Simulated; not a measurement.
# ClH5O2SSi2: one molecule under many settings

How do the results and run time of ClH5O2SSi2 respond when the settings are drawn wide?

Program: an electronic-structure code, Gaussian basis. Level of theory: the settings change from run to run. These are calculated values, not measurements.

### Step 1. The geometry

An earlier PBE0-D4 in a triple-zeta def2 set relaxation fixed the geometry.

SMILES `O[SiH](O)S[SiH2]Cl`, 11 atoms, charge 0, spin multiplicity 1.

Atoms are counted from 1 here; the program's logs count them from 0.

Bond lengths: O1–Si2 1.634 Å, O1–H7 0.959 Å, Si2–O3 1.626 Å, Si2–S4 2.149 Å, Si2–H8 1.475 Å, O3–H9 0.959 Å, S4–Si5 2.121 Å, Si5–Cl6 2.054 Å, Si5–H10 1.478 Å, Si5–H11 1.479 Å. Angles: Si2–O1–H7 117.8°, O1–Si2–O3 108.5°, O1–Si2–S4 106.1°, O1–Si2–H8 114.3°, O3–Si2–S4 113.4°, O3–Si2–H8 105.2°, S4–Si2–H8 109.5°, Si2–O3–H9 118.3°, Si2–S4–Si5 97.7°, S4–Si5–Cl6 111.9°, S4–Si5–H10 107.1°, S4–Si5–H11 110.8°, Cl6–Si5–H10 107.8°, Cl6–Si5–H11 107.2°, H10–Si5–H11 112.0°.

### Step 2. CCSD/def2-SVP

This run has charge +1, multiplicity 2, a point charge of 1.00 e beside it.

The input, in.yaml:

```yaml
crystal:
  periodic: [false, false, false]
  atoms:
    - {symbol: O, position_ang: [-1.307900, -1.996734, -1.063047]}
    - {symbol: Si, position_ang: [-0.113028, -1.033712, -0.500657]}
    - {symbol: O, position_ang: [1.177511, -1.187745, -1.477630]}
    - {symbol: S, position_ang: [-0.920212, 0.957951, -0.461837]}
    - {symbol: Si, position_ang: [0.334789, 1.742810, 1.057426]}
    - {symbol: Cl, position_ang: [-0.369632, 1.302535, 2.935754]}
    - {symbol: H, position_ang: [-2.201844, -1.820270, -0.765375]}
    - {symbol: H, position_ang: [0.374018, -1.394921, 0.844269]}
    - {symbol: H, position_ang: [1.061362, -1.016983, -2.414122]}
    - {symbol: H, position_ang: [0.332439, 3.212732, 0.907331]}
    - {symbol: H, position_ang: [1.697797, 1.177436, 0.958290]}
basis:
  gaussian: {orbitals: def2-SVP, point_charges: [{charge: 1.00, position_ang: [5.599, 0.439, 0.849]}]}
total_charge: 1
magnetization: {spin_polarized: true, initial_magnetization: 1}
hamiltonian: {xc: {name: HF}}
correlation: {method: ccsd}
```

On the command line:

```console
dft run in.yaml --threads 2 --pin off --events-out ev --progress --plain --max-ram 32768MiB --backend cuda --devices 0, --max-vram 18GiB
```

Standard output, shortened:

```text
Functional definition: HF
  name "HF"
  cite "Fock, Z. Phys. 61, 126 (1930) doi:10.1007/BF01340294"
  parent pbe
[...]
1166 factors; integrals over basis functions are off by at most 1.2e-3 eV
[...]
mean field -43177.47824513 eV, -1586.7430587626 hartree, gradient 3.0e-6 eV, S^2 0.759516; 4 other end points of the search recorded, 0 dependent functions left out
22 core orbitals not correlated: weight in the atoms' cores, before any rotation towards them, 1.000 or more for the frozen orbitals, at most 0.000 for the correlated occupied ones
reference -43177.47824513 eV, -1586.7430587626 hartree; 19, 18 occupied and 84, 85 virtual orbitals, 1166 factors
second order -21.74354338 eV of doubles, -0.00000000 eV of singles
cycle   1  -22.69548661 eV  change   -9.5e-1 eV  update   1.2e-1
[...]
cycle  15  -23.42444865 eV  change    5.6e-6 eV  update   4.6e-5
Total energy: -43200.90269378 eV, -1587.6038913727 hartree
```

It took 7.5 s on 1 × H100 (card shared with other runs) with 2 threads, shared host; peak host memory 0.78 GiB.

⟨S²⟩ 0.760, T1 0.017.

### Step 3. rPW86-PBE/aug-pcseg-2

This run has D4 dispersion, high accuracy.

Changes to in.yaml since step 2:

```diff
@@ -15,6 +15,4 @@
 basis:
-  gaussian: {orbitals: def2-SVP, point_charges: [{charge: 1.00, position_ang: [5.599, 0.439, 0.849]}]}
-total_charge: 1
-magnetization: {spin_polarized: true, initial_magnetization: 1}
-hamiltonian: {xc: {name: HF}}
-correlation: {method: ccsd}
+  gaussian: {orbitals: aug-pcseg-2}
+hamiltonian: {xc: {name: rPW86-PBE}, dispersion: d4}
+accuracy: high
```

The command is unchanged.

Standard output:

```text
Functional definition: rPW86-PBE
  name "rPW86-PBE"
  cite "Murray, Lee & Langreth, J. Chem. Theory Comput. 5, 2754 (2009) doi:10.1021/ct900365q"
  cite "Perdew, Burke & Ernzerhof, Phys. Rev. Lett. 77, 3865 (1996) doi:10.1103/PhysRevLett.77.3865"
  parent pbe
  exchange = rpw86_x
  correlation = pbe_c
6365 factors; integrals over basis functions are off by at most 6.8e-9 eV
mean field evaluation 1: about -43328.2877 eV, gradient 9.3e1 eV
mean field evaluation 2: about -43253.3773 eV, gradient 2.1e2 eV
mean field evaluation 4: about -43341.6742 eV, gradient 1.7e1 eV
mean field evaluation 8: about -43342.4430 eV, gradient 4.2e-1 eV
mean field evaluation 16: about -43342.4380 eV, gradient 7.9e-4 eV
mean field -43342.43796578 eV, -1592.8052166828 hartree, gradient 1.6e-8 eV, S^2 0.000000; 0 other end points of the search recorded, 0 dependent functions left out
reference -43342.43798976 eV, -1592.8052175642 hartree; 41, 41 occupied and 366, 366 virtual orbitals, 6365 factors
Total energy: -43342.84981526 eV, -1592.8203518718 hartree
```

Run time: 23 s. Hardware: 1 × H100 (card shared with other runs) with 2 threads, shared host; peak host memory 1.7 GiB.

### Step 4. r2SCAN/cc-pVTZ-DK

Set apart from the defaults: unrestricted orbitals, rVV10 dispersion.

Changes to in.yaml since step 3:

```diff
@@ -15,4 +15,5 @@
 basis:
-  gaussian: {orbitals: aug-pcseg-2}
-hamiltonian: {xc: {name: rPW86-PBE}, dispersion: d4}
-accuracy: high
+  gaussian: {orbitals: cc-pVTZ-DK}
+magnetization: {spin_polarized: true, initial_magnetization: 0}
+hamiltonian: {xc: {name: r2SCAN}, dispersion: rvv10}
+output: {forces: true}
```

On the command line:

```console
dft run in.yaml --threads 2 --pin off --events-out ev --progress --plain --max-ram 32768MiB --backend cpu
```

Standard output, shortened:

```text
Functional definition: r2SCAN+rVV10
  name "r2SCAN+rVV10"
  cite "Furness, Kaplan, Ning, Perdew & Sun, J. Phys. Chem. Lett. 11, 8208 (2020) doi:10.1021/acs.jpclett.0c02405"
  cite "Furness, Kaplan, Ning, Perdew & Sun, J. Phys. Chem. Lett. 11, 9248 (2020) doi:10.1021/acs.jpclett.0c03077"
  cite "Vydrov & Van Voorhis, J. Chem. Phys. 133, 244103 (2010) doi:10.1063/1.3521275"
  cite "Sabatini, Gorni & de Gironcoli, Phys. Rev. B 87, 041108(R) (2013) doi:10.1103/PhysRevB.87.041108"
  cite "Ning et al., Phys. Rev. B 106, 075422 (2022) doi:10.1103/PhysRevB.106.075422"
  parent "r2scan"
[...]
1720 factors; their error is unknown
[...]
mean field -43393.63131039 eV, -1594.6865373970 hartree, gradient 8.5e-5 eV, S^2 0.000000; 0 other end points of the search recorded, 0 dependent functions left out
[...]
Atom 1 at    -0.113028    -1.033712    -0.500657 Å, force    -0.016465     0.048129     0.220542 eV/Å
Atom 2 at     1.177511    -1.187745    -1.477630 Å, force     0.255769    -0.066133    -0.069491 eV/Å
Atom 3 at    -0.920212     0.957951    -0.461837 Å, force    -0.151808     0.105078    -0.101198 eV/Å
Atom 4 at     0.334789     1.742810     1.057426 Å, force     0.117126     0.095873    -0.098370 eV/Å
Atom 5 at    -0.369632     1.302535     2.935754 Å, force    -0.073727    -0.048074     0.212330 eV/Å
Atom 6 at    -2.201844    -1.820270    -0.765375 Å, force    -0.061675     0.022788     0.030663 eV/Å
Atom 7 at     0.374018    -1.394921     0.844269 Å, force     0.031543    -0.006456     0.020326 eV/Å
Atom 8 at     1.061362    -1.016983    -2.414122 Å, force    -0.029263     0.022513    -0.067503 eV/Å
Atom 9 at     0.332439     3.212732     0.907331 Å, force     0.009223     0.029852     0.000633 eV/Å
Atom 10 at     1.697797     1.177436     0.958290 Å, force     0.038231    -0.010395    -0.004431 eV/Å
Dipole moment:    -0.105461     0.033140    -0.288728 e Å
```

Wall time 32 s (2 threads, shared host); peak memory 0.64 GiB.

Largest force 0.273 eV/Å, dipole 1.48 D, ⟨S²⟩ 0.000.

### Step 5. B3LYP/def2-SVPD

This run has D4 dispersion.

Changes to in.yaml since step 4:

```diff
@@ -15,5 +15,3 @@
 basis:
-  gaussian: {orbitals: cc-pVTZ-DK}
-magnetization: {spin_polarized: true, initial_magnetization: 0}
-hamiltonian: {xc: {name: r2SCAN}, dispersion: rvv10}
-output: {forces: true}
+  gaussian: {orbitals: def2-SVPD}
+hamiltonian: {xc: {name: B3LYP}, dispersion: d4}
```

Launched as before.

Standard output, shortened:

```text
Functional definition: B3LYP
  name "B3LYP"
  cite "Stephens, Devlin, Chabalowski & Frisch, J. Phys. Chem. 98, 11623 (1994) doi:10.1021/j100096a001"
  cite "Becke, Phys. Rev. A 38, 3098 (1988) doi:10.1103/PhysRevA.38.3098"
  cite "Lee, Yang & Parr, Phys. Rev. B 37, 785 (1988) doi:10.1103/PhysRevB.37.785"
  cite "Vosko, Wilk & Nusair, Can. J. Phys. 58, 1200 (1980) doi:10.1139/p80-159"
[...]
1715 factors; their error is unknown
[...]
mean field -43281.35312444 eV, -1590.5603901683 hartree, gradient 3.3e-5 eV, S^2 0.000000; 0 other end points of the search recorded, 0 dependent functions left out
reference -43281.35346121 eV, -1590.5604025445 hartree; 41, 41 occupied and 147, 147 virtual orbitals, 1715 factors
Total energy: -43281.93975373 eV, -1590.5819483970 hartree
```

Run time: 9.5 s. Hardware: 2 threads, shared host.

### Step 6. RPBE/aug-cc-pVTZ

This run has atoms shaken by 0.15 Å.

The input, in.yaml:

```yaml
crystal:
  periodic: [false, false, false]
  atoms:
    - {symbol: O, position_ang: [-0.987210, -2.129394, -1.024231]}
    - {symbol: Si, position_ang: [0.076801, -0.896089, -0.557613]}
    - {symbol: O, position_ang: [1.272740, -1.297093, -1.195957]}
    - {symbol: S, position_ang: [-0.994194, 0.809600, -0.415683]}
    - {symbol: Si, position_ang: [0.547960, 1.773874, 0.898980]}
    - {symbol: Cl, position_ang: [-0.613787, 1.408259, 2.906174]}
    - {symbol: H, position_ang: [-2.102237, -1.967634, -0.903150]}
    - {symbol: H, position_ang: [0.425555, -1.246635, 0.621621]}
    - {symbol: H, position_ang: [0.992980, -1.065949, -2.726458]}
    - {symbol: H, position_ang: [0.288720, 3.211382, 0.984114]}
    - {symbol: H, position_ang: [1.517447, 1.218602, 1.055604]}
basis:
  gaussian: {orbitals: aug-cc-pVTZ}
hamiltonian: {xc: {name: RPBE}}
output: {forces: true}
```

On the command line:

```console
dft run in.yaml --threads 2 --pin off --events-out ev --progress --plain --max-ram 32768MiB --backend cuda --devices 0, --max-vram 18GiB
```

Standard output, shortened:

```text
Functional definition: RPBE
  name "RPBE"
  cite "Hammer, Hansen & Nørskov, Phys. Rev. B 59, 7413 (1999) doi:10.1103/PhysRevB.59.7413"
  cite "Perdew, Burke & Ernzerhof, Phys. Rev. Lett. 77, 3865 (1996) doi:10.1103/PhysRevLett.77.3865"
[...]
2107 factors; their error is unknown
[...]
mean field -43284.92904191 eV, -1590.6918027114 hartree, gradient 5.5e-5 eV, S^2 0.000000; 0 other end points of the search recorded, 0 dependent functions left out
[...]
reference -43284.92911396 eV, -1590.6918053592 hartree; 41, 41 occupied and 366, 366 virtual orbitals, 2107 factors
Total energy: -43284.92911396 eV, -1590.6918053592 hartree
Atom 0 at    -0.987210    -2.129394    -1.024231 Å, force    -5.408584     0.677281     0.091449 eV/Å
Atom 1 at     0.076801    -0.896089    -0.557613 Å, force   -12.989220     1.308719     1.489476 eV/Å
Atom 2 at     1.272740    -1.297093    -1.195957 Å, force    12.211075    -2.147111   -11.455527 eV/Å
Atom 3 at    -0.994194     0.809600    -0.415683 Å, force     0.000429     2.985752    -0.050877 eV/Å
Atom 4 at     0.547960     1.773874     0.898980 Å, force   -15.846000     6.128497     0.191041 eV/Å
Atom 5 at    -0.613787     1.408259     2.906174 Å, force     1.176616     0.220651    -1.302201 eV/Å
Atom 6 at    -2.102237    -1.967634    -0.903150 Å, force     4.645523    -0.572663    -0.413638 eV/Å
Atom 7 at     0.425555    -1.246635     0.621621 Å, force     1.791811    -1.315336     6.146721 eV/Å
Atom 8 at     0.992980    -1.065949    -2.726458 Å, force     0.812160    -0.752531     4.163285 eV/Å
Atom 9 at     0.288720     3.211382     0.984114 Å, force     0.534429     0.541204    -0.514942 eV/Å
Atom 10 at     1.517447     1.218602     1.055604 Å, force    13.071762    -7.074464     1.655212 eV/Å
Dipole moment:     0.218872     0.435416    -0.679827 e Å
```

It took 16 s on 1 × H100 (card shared with other runs) with 2 threads, shared host; peak host memory 0.91 GiB.

Largest force 16.991 eV/Å, dipole 4.02 D.

(Part 1 of 2 ends here.)

Hardware used for the timed runs behind this: 2 threads (processor not recorded), plus one NVIDIA H100 GPU for 3 of the runs. Some GPUs were shared with other jobs. The program was a development build.
